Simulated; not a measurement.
# Ge₂ (triplet): inputs that go wrong

3 inputs are run for Ge₂ (triplet) as typed; the log has to tell whether the result can be used and what must change.

Program: an electronic-structure code, Gaussian basis. Level of theory: the settings change from run to run. These are calculated values, not measurements.

18 further runs of the same task are left out: 9 that didn't finish, 9 set aside as unsound or not needed.

## Step 1: The geometry

The geometry is a PBE0/def2-TZVP stationary point (not a proven minimum). No spin-orbit coupling is included. 

2 atoms, charge 0, spin multiplicity 3.

Atoms are counted from 1 here; the program's logs count them from 0.

Bond lengths: Ge1–Ge2 2.383 Å.

## Step 2: Attempt 1

The input, in.yaml:

```yaml
crystal:
  periodic: [false, false, false]
  atoms:
    - {symbol: Ge, position_ang: [0.000000, 0.000000, 0.000000]}
    - {symbol: Ge, position_ang: [0.000000, 0.000000, 2.383102]}
basis:
  gaussian: {orbitals: def2-SVPD}
magnetization: {spin_polarized: false, initial_magnetization: 2}
correlation: {method: fic_mrcisd_q, electrons: outside_noble_gas, active_space: {window: {electrons: 4, orbitals: 4}, states: [{multiplicity: 3, weights: [1, 1]}], root: 5}}
```

The run is started by

```sh
> dft run in.yaml --threads 1 --pin off --events-out ev --progress --plain --max-ram 2393MiB
```

Standard output:

```text
Error: the active space averages no state 5, counted from zero
```

Wall time 0.03 s (1 thread of Intel Xeon at 2.50GHz, shared host).

What is wrong: The run was refused. The root asked for lies beyond the states averaged. Fix: average more states or name a lower root.

## Step 3: Attempt 2

The input, in.yaml:

```yaml
crystal:
  periodic: [false, false, false]
  atoms:
    - {symbol: Ge, position_ang: [0.000000, 0.000000, 0.000000]}
    - {symbol: Ge, position_ang: [0.000000, 0.000000, 2.383102]}
basis:
  gaussian: {orbitals: cc-pVTZ, point_charges: [{charge: 1.00, position_ang: [4.931, -0.750, 0.015]}]}
magnetization: {spin_polarized: false, initial_magnetization: 2}
correlation: {active_space: {window: {electrons: 2, orbitals: 1}}}
scf: {lower_state_search: off}
```

Same command.

Standard output:

```text
Functional definition: HF
  name "HF"
  cite "Fock, Z. Phys. 61, 126 (1930) doi:10.1007/BF01340294"
  parent pbe
  exchange = exact_x
  correlation = 0
these checks for a lower state are left out or cut short: stability, starts, cluster_reference, orbital_swaps, neighbouring_geometries, increment
577 factors; integrals over basis functions are off by at most 1.0e-3 eV
mean field evaluation 1: about -112947.4385 eV, gradient 5.5e0 eV
mean field evaluation 2: about -112947.4753 eV, gradient 5.5e0 eV
mean field evaluation 4: about -112947.7540 eV, gradient 1.8e0 eV
mean field evaluation 8: about -112947.8193 eV, gradient 5.3e-1 eV
mean field evaluation 16: about -112948.1829 eV, gradient 9.1e-1 eV
mean field -112948.19313240 eV, -4150.7695385806 hartree, gradient 2.4e-6 eV, S^2 2.000000; 0 other end points of the search recorded, 0 dependent functions left out
reference -112948.19313240 eV, -4150.7695385806 hartree; 33, 31 occupied and 53, 55 virtual orbitals, 577 factors
Error: 2 electrons in 1 orbitals form no window around the highest filled level of the reference
```

It took 4.9 s on 1 thread of Intel Xeon at 2.50GHz, shared host.

**Diagnosis.** The run stopped with an error. The active window can't be built from these electrons and orbitals. To mend it, choose counts that fit the spin, the electrons and the basis.

## Step 4: Attempt 3

The input, in.yaml:

```yaml
crystal:
  periodic: [false, false, false]
  atoms:
    - {symbol: Ge, position_ang: [0.000000, 0.000000, 0.000000]}
    - {symbol: Ge, position_ang: [0.000000, 0.000000, 2.383102]}
basis:
  gaussian: {orbitals: STO-3G, point_charges: [{charge: 1.00, position_ang: [4.832, 0.767, 0.249]}]}
magnetization: {spin_polarized: false, initial_magnetization: 2}
correlation: {method: sc_nevpt2, electrons: valence, active_space: {window: {electrons: 4, orbitals: 4}, states: [{multiplicity: 3, irrep: T2g, weights: [1]}]}}
```

Same command.

Standard output:

```text
Functional definition: HF
  name "HF"
  cite "Fock, Z. Phys. 61, 126 (1930) doi:10.1007/BF01340294"
  parent pbe
  exchange = exact_x
  correlation = 0
the irreps are read with x along [-0.000, 0.000, 1.000], y along [0.988, 0.157, -0.000] and z along [-0.157, 0.988, -0.000] of the geometry given
423 factors; integrals over basis functions are off by at most 3.5e-8 eV
mean field evaluation 1: about -111657.9188 eV, gradient 3.4e0 eV
mean field evaluation 2: about -111657.9244 eV, gradient 3.4e0 eV
mean field evaluation 4: about -111658.0038 eV, gradient 9.9e-1 eV
mean field evaluation 8: about -111658.0109 eV, gradient 6.2e-2 eV
mean field evaluation 16: about -111658.0938 eV, gradient 6.1e-6 eV
mean field evaluation 32: about -111656.8742 eV, gradient 3.1e0 eV
mean field evaluation 64: about -111658.0938 eV, gradient 5.2e-3 eV
mean field evaluation 96: about -111658.0927 eV, gradient 2.9e-1 eV
mean field evaluation 128: about -111657.2002 eV, gradient 4.2e0 eV
mean field evaluation 160: about -111658.0938 eV, gradient 1.2e-3 eV
mean field -111658.09376512 eV, -4103.3592612940 hartree, gradient 6.1e-6 eV, S^2 2.000000; 18 other end points of the search recorded, 0 dependent functions left out
reference -111658.09376512 eV, -4103.3592612940 hartree; 33, 31 occupied and 3, 5 virtual orbitals, 423 factors
Error: the irrep T2g is not accepted for these orbitals, which take A', A'', or 1 to 2
```

Wall time 16 s (1 thread of Intel Xeon at 2.50GHz, shared host).

Diagnosis: The run stopped with an error. The symmetry label isn't in the molecule's group. Cure: name an irrep that the log lists.

## Step 5: How the runs ended

```
attempt                    level                ended                                                               cause    time
      1  MRCISD+Q(4,4)/def2-SVPD              refused                  the root asked for lies beyond the states averaged  0.03 s
      2      CASSCF(2,1)/cc-pVTZ  stopped by an error  the active window can't be built from these electrons and orbitals   4.9 s
      3       NEVPT2(4,4)/STO-3G  stopped by an error                    the symmetry label isn't in the molecule's group    16 s
```

1 refused, 2 stopped by an error.
